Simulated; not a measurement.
# ZnW7: one candidate of a structure search, part 2 of 4

The task: take a trial cell of ZnW7 to zero force and stress.

DFT PBE, scalar-relativistic, plane waves, PAW. The steps go on from the part before.

**3. Coarse relaxation**

The input, input.yaml:

```yaml
crystal:
  lattice:
    - [5.61082315, 0.0, 0.0]
    - [0.0, 5.61082315, 0.0]
    - [0.0, 0.0, 5.61082315]
  atoms:
    - { symbol: Zn, position: [0.0, 0.0, 0.0] }
    - { symbol: W, position: [0.25261521, 0.25261521, 0.25261521] }
    - { symbol: W, position: [0.0, 0.5, 0.5] }
    - { symbol: W, position: [0.5, 0.5, 0.0] }
    - { symbol: W, position: [0.5, 0.0, 0.5] }
    - { symbol: W, position: [0.74738479, 0.25261521, 0.74738479] }
    - { symbol: W, position: [0.74738479, 0.74738479, 0.25261521] }
    - { symbol: W, position: [0.25261521, 0.74738479, 0.74738479] }
basis:
  ecutwfc: 420
kpoints:
  mp_grid: { grid: [4, 4, 4] }
hamiltonian:
  xc: pbe
scf:
  occupations: { method: gaussian, width: 0.1 }
  lower_state_search: "off"
output:
  forces: true
  stress: true
  eigenvalues: true
relax:
  adjacent_minimum: "off"
  f_tol: 0.04
  max_steps: 70
  cell: { stress_tol: 0.4 }
```

Started as:

```console
$ dft run input.yaml --threads 1 --pin off --max-ram 2560MiB --backend cpu --events-out ev --progress --plain --runs-dir out
```

Output:

```text
Warning: RAYON_NUM_THREADS=1 ignored (pool sized by the plan → 1); use --threads N
Engine: dft, x86_64-unknown-linux-gnu
Pseudopotentials: kind: paw
Pseudopotential: Zn, paw, valence charge 12, recommended cutoff 420 eV (normal), Zn.paw
Pseudopotential: W, paw, valence charge 14, recommended cutoff 420 eV (normal), W.paw
Functional definition: PBE
  parameter kappa = 0.804
  parameter beta = 0.06672455060314922
  exchange = pbe_x(kappa = kappa, mu = beta*pi^2/3)
  correlation = pbe_c(beta = beta)
Crystal: 8 atoms, lattice volume = 176.636 Å³
Basis set: ecut = 420 eV, 3407 PW (Γ), exchange–correlation on 80×80×80 points (8 copies of the dense FFT grid, shifted against one another)
Bands: 66, of which v1, the nominal top of the filled ones, is band 55 counted from 1 (54 counted from 0)
Symmetry: 24 space group operations
Space group: P-43m (ITA 215), of the structure as read, at distance tolerance 5.6e-5 Å
k-points: 10 of 64 (time reversal used)
Non-local potential: Zn, projectors of the file, l = 0: 2, l = 1: 2, l = 2: 3, l = 3: 1
Non-local potential: W, projectors of the file, l = 0: 3, l = 1: 2, l = 2: 2, l = 3: 1
PAW form: soft (Blöchl's): semilocal exchange-correlation on the pseudo side does not see the compensation charge
PAW one-centre angular grid: Zn, 590 points (default); XC on 64 Gauss nodes
PAW one-centre angular grid: W, 590 points (default); XC on 64 Gauss nodes
Initial density: superposition of atomic densities (neutral atoms: chi_scale 0, normalization atom), corrected by the library's trained network
Initial wavefunctions: pseudopotential atomic-orbital guess
Functional: x = pbe(κ = 0.804, μ = 0.2195149727645171), c = pbe(β = 0.06672455060314922)
SCF iter   1: F=—  HF=-75991.526442 eV  |F-HF|=—  |Δ(HF+E_count)|=         —  Δρ=8.94e-3  dr2=1.03e-1  ethr=1.77e-3  ⟨swp⟩=5.6  Hψ=2503  notcnv=0  defer=1
preconditioner: auto → Kerker (q_TF=auto, 2.521 Å⁻¹)  [metal: Δε(μ)=0.035 eV  Ē_g=4.558 eV  σ=0.100 eV  W_gap=0.20  n_scr=56 (ndim 8)  ℏωp=20.5 eV  f_vac=0.000  D(μ)=17.21/eV (n_scr^D=250)]
SCF iter   2: F=—  HF=-75991.511589 eV  |F-HF|=—  |Δ(HF+E_count)|=   1.49e-2  Δρ=3.99e-3  dr2=2.20e-2  ethr=9.40e-5  ⟨swp⟩=2.0  Hψ=867  notcnv=0  defer=1
SCF iter   3: F=—  HF=-75991.509811 eV  |F-HF|=—  |Δ(HF+E_count)|=   1.78e-3  Δρ=2.17e-3  dr2=7.33e-3  ethr=2.00e-5  ⟨swp⟩=2.0  Hψ=879  notcnv=0  defer=1
SCF iter   4: F=—  HF=-75991.508403 eV  |F-HF|=—  |Δ(HF+E_count)|=   1.41e-3  Δρ=5.77e-4  dr2=7.39e-4  ethr=6.67e-6  ⟨swp⟩=2.0  Hψ=784  notcnv=0  defer=1
SCF iter   5: F=—  HF=-75991.508561 eV  |F-HF|=—  |Δ(HF+E_count)|=   1.58e-4  Δρ=1.74e-4  dr2=9.76e-5  ethr=6.72e-7  ⟨swp⟩=2.0  Hψ=980  notcnv=0  defer=5
SCF iter   6: F=—  HF=-75991.508518 eV  |F-HF|=—  |Δ(HF+E_count)|=   4.23e-5  Δρ=7.04e-5  dr2=1.48e-5  ethr=8.87e-8  ⟨swp⟩=2.4  Hψ=808  notcnv=0  defer=5
SCF iter   7: F=—  HF=-75991.508520 eV  |F-HF|=—  |Δ(HF+E_count)|=   1.63e-6  Δρ=2.83e-5  dr2=1.55e-6  ethr=1.35e-8  ⟨swp⟩=2.0  Hψ=870  notcnv=0  defer=5
SCF iter   8: F=-75991.508520 eV  HF=-75991.508520 eV  |F-HF|=1.18e-8  |Δ(HF+E_count)|=   3.24e-7  Δρ=5.81e-6  dr2=6.84e-8  ethr=9.09e-11  ⟨swp⟩=8.9  Hψ=2732  notcnv=0
SCF 1 converged in 8 iterations: F = -75991.508520 eV  dr2 = 6.84e-8
relax step   1: F+E_penalty+E_count = -75991.50852025 eV  Δ(F+E_penalty+E_count) = +0.000e0 eV  max|allowed force component| = 3.998e-1 eV/Å  Δτ_max = 0.0000 Å  P = +14.105 GPa  Ω = 176.636 Å³  (8 SCF iters, dr2 threshold 1.00e-7 eV, accepted)
Crystal: 8 atoms, lattice volume = 203.749 Å³
Basis set: ecut = 420 eV, 3911 PW (Γ), exchange–correlation on 80×80×80 points (8 copies of the dense FFT grid, shifted against one another)
Initial density: handed on by an earlier stage of this run
Initial wavefunctions: those handed on with the density
iter 1 solved again at ethr=7.24e-4 eV; its pass at ethr=3.10e-3 eV (dr2=7.97e-1 eV) is discarded
SCF iter   1: F=—  HF=-75992.300551 eV  |F-HF|=—  |Δ(HF+E_count)|=         —  Δρ=1.29e-2  dr2=7.92e-1  ethr=7.24e-4  ⟨swp⟩=1.0  Hψ=3541  notcnv=0
preconditioner: auto → Kerker (q_TF=auto, 2.462 Å⁻¹)  [metal: Δε(μ)=0.030 eV  Ē_g=4.200 eV  σ=0.100 eV  W_gap=0.17  n_scr=56 (ndim 8)  ℏωp=19.1 eV  f_vac=0.000  D(μ)=18.24/eV (n_scr^D=250)]
SCF iter   2: F=—  HF=-75992.214558 eV  |F-HF|=—  |Δ(HF+E_count)|=   8.60e-2  Δρ=6.43e-3  dr2=1.87e-1  ethr=7.20e-4  ⟨swp⟩=1.9  Hψ=693  notcnv=0
SCF iter   3: F=—  HF=-75992.190445 eV  |F-HF|=—  |Δ(HF+E_count)|=   2.41e-2  Δρ=3.96e-3  dr2=2.62e-2  ethr=1.70e-4  ⟨swp⟩=2.0  Hψ=1060  notcnv=0  defer=8
SCF iter   4: F=—  HF=-75992.180394 eV  |F-HF|=—  |Δ(HF+E_count)|=   1.01e-2  Δρ=1.39e-3  dr2=7.03e-3  ethr=2.38e-5  ⟨swp⟩=3.0  Hψ=976  notcnv=0  defer=8
SCF iter   5: F=—  HF=-75992.180425 eV  |F-HF|=—  |Δ(HF+E_count)|=   3.03e-5  Δρ=5.12e-4  dr2=8.61e-4  ethr=6.39e-6  ⟨swp⟩=1.9  Hψ=932  notcnv=0  defer=3
SCF iter   6: F=—  HF=-75992.180459 eV  |F-HF|=—  |Δ(HF+E_count)|=   3.41e-5  Δρ=1.36e-4  dr2=3.77e-5  ethr=7.82e-7  ⟨swp⟩=2.0  Hψ=934  notcnv=0  defer=3
SCF iter   7: F=—  HF=-75992.180336 eV  |F-HF|=—  |Δ(HF+E_count)|=   1.23e-4  Δρ=3.41e-5  dr2=3.09e-6  ethr=3.42e-8  ⟨swp⟩=2.0  Hψ=1137  notcnv=0  defer=3
SCF iter   8: F=-75992.180338 eV  HF=-75992.180338 eV  |F-HF|=1.68e-7  |Δ(HF+E_count)|=   2.46e-6  Δρ=1.10e-5  dr2=2.42e-7  ethr=7.27e-10  ⟨swp⟩=11.6  Hψ=3327  notcnv=0
SCF 2 converged in 8 iterations: F = -75992.180338 eV  dr2 = 2.42e-7
relax step   2: F+E_penalty+E_count = -75992.18033836 eV  Δ(F+E_penalty+E_count) = -6.718e-1 eV  max|allowed force component| = 6.256e-2 eV/Å  Δτ_max = 0.0459 Å  P = -4.650 GPa  Ω = 203.749 Å³  energy of the carried Pulay correction = -7.633e-3 eV  (8 SCF iters, dr2 threshold 8.00e-7 eV, accepted)
Crystal: 8 atoms, lattice volume = 196.285 Å³
Basis set: ecut = 420 eV, 3887 PW (Γ), exchange–correlation on 80×80×80 points (8 copies of the dense FFT grid, shifted against one another)
iter 1 solved again at ethr=2.82e-5 eV; its pass at ethr=3.10e-3 eV (dr2=3.10e-2 eV) is discarded
SCF iter   1: F=—  HF=-75992.316831 eV  |F-HF|=—  |Δ(HF+E_count)|=         —  Δρ=2.84e-3  dr2=3.12e-2  ethr=2.82e-5  ⟨swp⟩=1.0  Hψ=3364  notcnv=0
preconditioner: auto → Kerker (q_TF=auto, 2.477 Å⁻¹)  [metal: Δε(μ)=0.019 eV  Ē_g=4.232 eV  σ=0.100 eV  W_gap=0.11  n_scr=56 (ndim 8)  ℏωp=19.5 eV  f_vac=0.000  D(μ)=17.15/eV (n_scr^D=202)]
SCF iter   2: F=—  HF=-75992.313232 eV  |F-HF|=—  |Δ(HF+E_count)|=   3.60e-3  Δρ=1.39e-3  dr2=7.85e-3  ethr=2.82e-5  ⟨swp⟩=1.0  Hψ=660  notcnv=0
SCF iter   3: F=—  HF=-75992.312090 eV  |F-HF|=—  |Δ(HF+E_count)|=   1.14e-3  Δρ=9.10e-4  dr2=1.29e-3  ethr=7.13e-6  ⟨swp⟩=2.0  Hψ=921  notcnv=0
SCF iter   4: F=—  HF=-75992.311571 eV  |F-HF|=—  |Δ(HF+E_count)|=   5.19e-4  Δρ=2.91e-4  dr2=2.94e-4  ethr=1.18e-6  ⟨swp⟩=2.1  Hψ=831  notcnv=0
SCF iter   5: F=—  HF=-75992.311388 eV  |F-HF|=—  |Δ(HF+E_count)|=   1.82e-4  Δρ=9.85e-5  dr2=3.15e-5  ethr=2.67e-7  ⟨swp⟩=2.1  Hψ=829  notcnv=0
SCF iter   6: F=—  HF=-75992.311390 eV  |F-HF|=—  |Δ(HF+E_count)|=   2.25e-6  Δρ=2.79e-5  dr2=1.56e-6  ethr=2.86e-8  ⟨swp⟩=2.1  Hψ=971  notcnv=0
SCF iter   7: F=-75992.311392 eV  HF=-75992.311392 eV  |F-HF|=3.43e-8  |Δ(HF+E_count)|=   1.56e-6  Δρ=7.44e-6  dr2=1.16e-7  ethr=7.27e-10  ⟨swp⟩=7.5  Hψ=3052  notcnv=0
SCF 3 converged in 7 iterations: F = -75992.311392 eV  dr2 = 1.16e-7
relax step   3: F+E_penalty+E_count = -75992.31139208 eV  Δ(F+E_penalty+E_count) = -1.311e-1 eV  max|allowed force component| = 5.059e-2 eV/Å  Δτ_max = 0.0066 Å  P = -0.757 GPa  Ω = 196.285 Å³  energy of the carried Pulay correction = -5.642e-3 eV  (7 SCF iters, dr2 threshold 8.00e-7 eV, accepted)
Crystal: 8 atoms, lattice volume = 194.768 Å³
Basis set: ecut = 420 eV, 3791 PW (Γ), exchange–correlation on 80×80×80 points (8 copies of the dense FFT grid, shifted against one another)
iter 1 solved again at ethr=1.68e-6 eV; its pass at ethr=3.10e-3 eV (dr2=1.85e-3 eV) is discarded
SCF iter   1: F=—  HF=-75992.318349 eV  |F-HF|=—  |Δ(HF+E_count)|=         —  Δρ=1.03e-3  dr2=1.62e-3  ethr=1.68e-6  ⟨swp⟩=2.0  Hψ=2928  notcnv=0
preconditioner: auto → Kerker (q_TF=auto, 2.480 Å⁻¹)  [metal: Δε(μ)=0.029 eV  Ē_g=4.272 eV  σ=0.100 eV  W_gap=0.16  n_scr=56 (ndim 8)  ℏωp=19.6 eV  f_vac=0.000  D(μ)=16.91/eV (n_scr^D=202)]
SCF iter   2: F=—  HF=-75992.318138 eV  |F-HF|=—  |Δ(HF+E_count)|=   2.11e-4  Δρ=4.71e-4  dr2=4.40e-4  ethr=1.47e-6  ⟨swp⟩=2.0  Hψ=710  notcnv=0
SCF iter   3: F=—  HF=-75992.317893 eV  |F-HF|=—  |Δ(HF+E_count)|=   2.44e-4  Δρ=2.52e-4  dr2=9.25e-5  ethr=4.00e-7  ⟨swp⟩=2.0  Hψ=886  notcnv=0
SCF iter   4: F=—  HF=-75992.317865 eV  |F-HF|=—  |Δ(HF+E_count)|=   2.81e-5  Δρ=6.75e-5  dr2=1.41e-5  ethr=8.41e-8  ⟨swp⟩=2.0  Hψ=852  notcnv=0
SCF iter   5: F=—  HF=-75992.317865 eV  |F-HF|=—  |Δ(HF+E_count)|=   8.62e-7  Δρ=2.10e-5  dr2=1.18e-6  ethr=1.28e-8  ⟨swp⟩=2.0  Hψ=948  notcnv=0
SCF iter   6: F=-75992.317865 eV  HF=-75992.317865 eV  |F-HF|=5.88e-8  |Δ(HF+E_count)|=   1.53e-7  Δρ=7.16e-6  dr2=9.66e-8  ethr=7.27e-10  ⟨swp⟩=6.3  Hψ=2771  notcnv=0
SCF 4 converged in 6 iterations: F = -75992.317865 eV  dr2 = 9.66e-8
relax step   4: F+E_penalty+E_count = -75992.31786478 eV  Δ(F+E_penalty+E_count) = -6.473e-3 eV  max|allowed force component| = 4.874e-2 eV/Å  Δτ_max = 0.0069 Å  P = +0.002 GPa  Ω = 194.768 Å³  energy of the carried Pulay correction = -5.227e-3 eV  (6 SCF iters, dr2 threshold 8.00e-7 eV, accepted)
Crystal: 8 atoms, lattice volume = 194.301 Å³
iter 1 solved again at ethr=4.91e-6 eV; its pass at ethr=3.10e-3 eV (dr2=5.41e-3 eV) is discarded
SCF iter   1: F=—  HF=-75992.321184 eV  |F-HF|=—  |Δ(HF+E_count)|=         —  Δρ=1.52e-3  dr2=5.45e-3  ethr=4.91e-6  ⟨swp⟩=2.0  Hψ=2535  notcnv=0
preconditioner: auto → Kerker (q_TF=auto, 2.481 Å⁻¹)  [metal: Δε(μ)=0.024 eV  Ē_g=4.286 eV  σ=0.100 eV  W_gap=0.13  n_scr=56 (ndim 8)  ℏωp=19.6 eV  f_vac=0.000  D(μ)=16.49/eV (n_scr^D=202)]
SCF iter   2: F=—  HF=-75992.320624 eV  |F-HF|=—  |Δ(HF+E_count)|=   5.60e-4  Δρ=7.49e-4  dr2=1.26e-3  ethr=4.91e-6  ⟨swp⟩=1.0  Hψ=660  notcnv=0
SCF iter   3: F=—  HF=-75992.320500 eV  |F-HF|=—  |Δ(HF+E_count)|=   1.24e-4  Δρ=1.31e-4  dr2=2.08e-5  ethr=1.15e-6  ⟨swp⟩=2.0  Hψ=790  notcnv=0
SCF iter   4: F=—  HF=-75992.320363 eV  |F-HF|=—  |Δ(HF+E_count)|=   1.37e-4  Δρ=9.02e-5  dr2=1.19e-5  ethr=1.89e-8  ⟨swp⟩=3.0  Hψ=972  notcnv=0
SCF iter   5: F=—  HF=-75992.320359 eV  |F-HF|=—  |Δ(HF+E_count)|=   3.34e-6  Δρ=1.91e-5  dr2=8.59e-7  ethr=1.08e-8  ⟨swp⟩=2.0  Hψ=727  notcnv=0
SCF iter   6: F=-75992.320359 eV  HF=-75992.320359 eV  |F-HF|=4.95e-9  |Δ(HF+E_count)|=   1.22e-7  Δρ=4.32e-6  dr2=5.23e-8  ethr=1.35e-10  ⟨swp⟩=7.0  Hψ=3051  notcnv=0
SCF 5 converged in 6 iterations: F = -75992.320359 eV  dr2 = 5.23e-8
relax step   5: F+E_penalty+E_count = -75992.32035940 eV  Δ(F+E_penalty+E_count) = -2.495e-3 eV  max|allowed force component| = 1.480e-2 eV/Å  Δτ_max = 0.0110 Å  P = +0.113 GPa  Ω = 194.301 Å³  energy of the carried Pulay correction = -5.099e-3 eV  (6 SCF iters, dr2 threshold 1.48e-7 eV, accepted)
Initial wavefunctions: pseudopotential atomic-orbital guess (no wavefunctions were taken with the density)
iter 1 solved again at ethr=7.11e-7 eV; its pass at ethr=3.10e-3 eV (dr2=7.82e-4 eV) is discarded
SCF iter   1: F=—  HF=-75992.322843 eV  |F-HF|=—  |Δ(HF+E_count)|=         —  Δρ=4.47e-4  dr2=1.68e-5  ethr=7.11e-7  ⟨swp⟩=2.5  Hψ=3906  notcnv=0
preconditioner: auto → Kerker (q_TF=auto, 2.481 Å⁻¹)  [metal: Δε(μ)=0.027 eV  Ē_g=4.288 eV  σ=0.100 eV  W_gap=0.15  n_scr=56 (ndim 8)  ℏωp=19.6 eV  f_vac=0.000  D(μ)=16.35/eV (n_scr^D=178)]
SCF iter   2: F=—  HF=-75992.324663 eV  |F-HF|=—  |Δ(HF+E_count)|=   1.82e-3  Δρ=2.30e-4  dr2=5.78e-6  ethr=1.52e-8  ⟨swp⟩=2.0  Hψ=914  notcnv=0
SCF iter   3: F=—  HF=-75992.325325 eV  |F-HF|=—  |Δ(HF+E_count)|=   6.61e-4  Δρ=3.23e-5  dr2=6.29e-7  ethr=5.26e-9  ⟨swp⟩=2.8  Hψ=1220  notcnv=0
SCF iter   4: F=—  HF=-75992.325329 eV  |F-HF|=—  |Δ(HF+E_count)|=   3.99e-6  Δρ=4.54e-6  dr2=2.42e-8  ethr=5.72e-10  ⟨swp⟩=2.0  Hψ=854  notcnv=0
iter 5 did not close the SCF: its close was put off for the readings that it lacked (scf_convergence_deferred on its scf_iter line)
SCF iter   5: F=-75992.325329 eV  HF=-75992.325329 eV  |F-HF|=6.23e-9  |Δ(HF+E_count)|=   2.23e-8  Δρ=1.87e-6  dr2=3.13e-9  ethr=2.20e-11  ⟨swp⟩=2.0  Hψ=777  notcnv=0
SCF iter   6: F=-75992.325329 eV  HF=-75992.325329 eV  |F-HF|=1.62e-9  |Δ(HF+E_count)|=   5.33e-9  Δρ=6.01e-7  dr2=4.17e-10  ethr=2.85e-12  ⟨swp⟩=3.2  Hψ=2201  notcnv=0
SCF 6 converged in 6 iterations: F = -75992.325329 eV  dr2 = 4.17e-10
relax step   6: F+E_penalty+E_count = -75992.32532854 eV  Δ(F+E_penalty+E_count) = -4.969e-3 eV  max|allowed force component| = 1.508e-2 eV/Å  Δτ_max = 0.0000 Å  P = +0.108 GPa  Ω = 194.301 Å³  stress off target by 1.08e-1 GPa  SCF on the basis re-selected at this cell (its energy is not comparable with the rows above)  (6 SCF iters)
basis re-selected at this cell: Δ(F+E_penalty+E_count) = -4.969e-3 eV, ΔP = -0.005 GPa vs the last step (what re-selecting the basis moved, of the pressure what is left beyond the Pulay correction that the steps carried, after the strain that the cell walked since its last selection, with what the two solves' SCF thresholds leave and, on support functions, any second-order correction that the steps lacked; it is no measure of the basis error at this ecutwfc). This SCF's stress stands 1.08e-1 GPa from its target on what of the cell is left free (relax.cell.stress_tol is 4.00e-1 GPa) and its largest allowed force component is 1.51e-2 eV/Å (relax.f_tol is 4.00e-2 eV/Å): within both
SCF converged after 6 iterations
Free energy (F): -75992.325329 eV
Harris-Foulkes:  -75992.325329 eV  (|F-HF|=1.62e-9)
Internal energy: -75992.243606 eV  (E = F + TS)
E sigma→0 (E₀):  -75992.284467 eV
Entropy (-TS):   -0.081722 eV (-10.215 meV/atom)
Fermi energy:    11.757798 eV
--- Per-component energies (eV) ---
  E_band       = -1455.806756
  E_kinetic    = 3252.006385
  E_local      = -9597.969066  (includes V_loc(G=0)·N_el)
  E_nonlocal   = 639.894688
  E_hartree    = 3601.549195
  E_xc         = -1984.217374
  E_vxc        = -1695.300345  (∫ρ·V_xc dr)
  E_paw        = -61759.822852  (= ΣΔE_a)
  E_vpaw       = -1257.537386  (= ΣTr[D̂ρ^β])
  E_aug_tail   = -0.000806  (compensation charges beyond the density's cutoff)
  E_ewald      = -10143.683777
  E_smearing   = -0.081722  (= −TS)
  E_closure    = -0.000000  (closes the sum)
  Σ components = -75992.325329   (vs F -75992.325329, Δ=0.00e0)
--- Forces (eV/Å), atoms counted from 1 ---
  atom   1  Zn     0.00000000     0.00000000     0.00000000
  atom   2  W     -0.01507926    -0.01507926    -0.01507926
  atom   3  W      0.00000000    -0.00000000     0.00000000
  atom   4  W      0.00000000     0.00000000     0.00000000
  atom   5  W      0.00000000     0.00000000     0.00000000
  atom   6  W      0.01507926    -0.01507926     0.01507926
  atom   7  W      0.01507926     0.01507926    -0.01507926
  atom   8  W     -0.01507926     0.01507926     0.01507926
  max |Σ_I F_I| component: 1.61e-16 eV/Å
--- Stress (GPa, compression-positive) ---
        0.108431       0.000000      -0.000000
        0.000000       0.108431      -0.000000
       -0.000000      -0.000000       0.108431
  P = ⅓ Tr σ = 0.1084 GPa (1.084 kbar)
--- Band table (eV; the first three rows and the last of 10) ---
  k-point 0: bands = ["-61.5355", "-61.4949", "-61.4949", "-61.4949", "-61.0712", "-61.0712", "-61.0289", "-26.2717", "-26.2717", "-26.2717", "-26.1367", "-26.1367", "-26.1367", "-26.0161", "-26.0161", "-26.0161", "-25.9082", "-25.7569", "-25.7569", "-25.2861", "-25.2861", "-25.2861", "-24.9704", "-24.9704", "-24.9704", "-24.8913", "-24.8913", "-24.8913", "4.3136", "4.3136", "4.3136", "4.4067", "4.4067", "5.2237", "8.3283", "9.0809", "9.0809", "9.0809", "9.2483", "9.2483", "9.4221", "10.2079", "10.2079", "10.2079", "10.3236", "10.3236", "10.5699", "10.5699", "10.5699", "10.6262", "10.6262", "10.6262", "10.8532", "10.8532", "11.8873", "11.8873", "11.8873", "12.7536", "12.7536", "12.7536", "12.8713", "14.5918", "14.5918", "14.5918", "15.0060", "15.0060"]
  k-point 1: bands = ["-61.5307", "-61.5005", "-61.4949", "-61.4949", "-61.0712", "-61.0654", "-61.0339", "-26.2738", "-26.2583", "-26.2583", "-26.1448", "-26.1448", "-26.1351", "-26.0286", "-26.0286", "-26.0201", "-25.8893", "-25.7832", "-25.7537", "-25.2712", "-25.2712", "-25.2644", "-24.9824", "-24.9691", "-24.9691", "-24.9002", "-24.9002", "-24.8924", "4.3103", "4.3129", "4.3129", "4.4067", "4.4088", "5.5488", "7.9309", "8.9180", "9.0001", "9.0597", "9.0597", "9.2838", "9.4520", "9.6752", "10.1849", "10.2535", "10.2535", "10.3388", "10.5492", "10.5492", "10.5944", "10.8777", "10.8777", "10.9397", "11.2446", "11.5647", "11.7951", "11.9124", "11.9124", "12.0288", "12.4819", "12.4819", "13.3611", "14.0885", "14.0885", "14.3022", "14.6460", "15.1001"]
  k-point 2: bands = ["-61.5226", "-61.5094", "-61.4949", "-61.4949", "-61.0712", "-61.0563", "-61.0422", "-26.2759", "-26.2407", "-26.2407", "-26.1576", "-26.1576", "-26.1335", "-26.0405", "-26.0405", "-26.0240", "-25.8512", "-25.8283", "-25.7505", "-25.2560", "-25.2560", "-25.2418", "-24.9959", "-24.9674", "-24.9674", "-24.9101", "-24.9101", "-24.8935", "4.3075", "4.3122", "4.3122", "4.4068", "4.4109", "6.1981", "6.9768", "8.8660", "8.9575", "9.0403", "9.0403", "9.3225", "9.4754", "9.4965", "10.0676", "10.2970", "10.2970", "10.5504", "10.5504", "10.7161", "10.7212", "11.0698", "11.2937", "11.2937", "11.3504", "11.6077", "11.6824", "11.7365", "11.7365", "11.8736", "12.2412", "12.2412", "13.2402", "13.7002", "13.7002", "14.2923", "14.3025", "15.2761"]
  k-point 9: bands = ["-61.5092", "-61.5092", "-61.5092", "-61.4950", "-61.0563", "-61.0563", "-61.0563", "-26.1735", "-26.1735", "-26.1735", "-26.1462", "-26.1273", "-26.1273", "-26.1273", "-26.1234", "-26.1234", "-25.8688", "-25.8688", "-25.8688", "-25.0978", "-25.0831", "-25.0831", "-25.0831", "-24.9967", "-24.9967", "-24.9967", "-24.9503", "-24.9503", "4.3119", "4.3119", "4.3119", "4.4169", "4.4169", "6.7083", "8.2060", "8.2060", "8.2060", "9.8205", "9.8205", "9.8205", "9.8304", "10.0217", "10.0217", "10.0217", "10.0343", "10.0343", "10.0343", "10.3964", "10.3964", "10.4944", "10.4944", "10.4944", "11.0196", "11.1015", "11.1015", "11.1015", "11.8307", "11.8307", "12.9158", "12.9158", "12.9158", "13.9778", "13.9778", "13.9778", "14.5003", "14.5003"]
--- Relaxed structure (5 steps of the walk, 5 accepted, 1 SCFs on fresh bases) ---
  F+E_penalty+E_count = -75992.32532854 eV   max|allowed force component| = 1.508e-2 eV/Å   (the final SCF, on the basis selected at the relaxed cell)
  cell:  # Å, volume = 194.3009 Å³
    - [5.791952111468508, 1.6049416203226966e-34, 2.5438324682114738e-33]
    - [-3.5308715647099327e-34, 5.791952111468508, -3.659266894335748e-33]
    - [3.0574137867147366e-33, -3.5950692295228405e-33, 5.791952111468508]
  atoms:
    - { symbol: Zn, position: [2.028957696001845e-19, -7.729362651435586e-20, -1.9323406628588965e-20] }
    - { symbol: W, position: [0.2467346776699223, 0.2467346776699223, 0.2467346776699223] }
    - { symbol: W, position: [2.0289576960018384e-19, 0.49999999999999994, 0.49999999999999994] }
    - { symbol: W, position: [0.49999999999999994, 0.49999999999999994, -1.9323406628589037e-20] }
    - { symbol: W, position: [0.49999999999999994, -7.729362651435604e-20, 0.49999999999999994] }
    - { symbol: W, position: [0.7532653223300776, 0.2467346776699223, 0.7532653223300776] }
    - { symbol: W, position: [0.7532653223300776, 0.7532653223300776, 0.2467346776699223] }
    - { symbol: W, position: [0.2467346776699223, 0.7532653223300776, 0.7532653223300776] }
```

Wall time 45 s (1 thread of Intel Xeon at 2.80GHz (Skylake/Cascade Lake), shared host); peak memory 0.5 GiB.

The steps of the relaxation:

```csv
step,energy from step 1 (eV/cell),largest force component (eV/Å),pressure (GPa),volume (Å³)
1,0.0000,0.3998,14.11,176.64
2,-0.6718,0.0626,-4.65,203.75
3,-0.8029,0.0506,-0.76,196.28
4,-0.8093,0.0487,0.00,194.77
5,-0.8118,0.0148,0.11,194.30
6,-0.8168,0.0151,0.11,194.30
```

Step 1 is the start. Step 6 repeats the geometry before it on a plane-wave basis chosen anew for that cell, so its energy need not be comparable with the rows above.

|  | before | after | change |
| --- | --- | --- | --- |
| a (Å) | 5.611 | 5.792 | +3.2 % |
| b (Å) | 5.611 | 5.792 | +3.2 % |
| c (Å) | 5.611 | 5.792 | +3.2 % |
| volume (Å³/atom) | 22.08 | 24.29 | +10.0 % |
| shortest distance (Å) | 2.421 | 2.475 | +2.2 % |
| space group (0.01 Å) | P-43m | P-43m | same |

Forces and stress were held to the start's 24 operations: a distortion of lower symmetry was not tested.

(Part 2 of 4 ends here.)
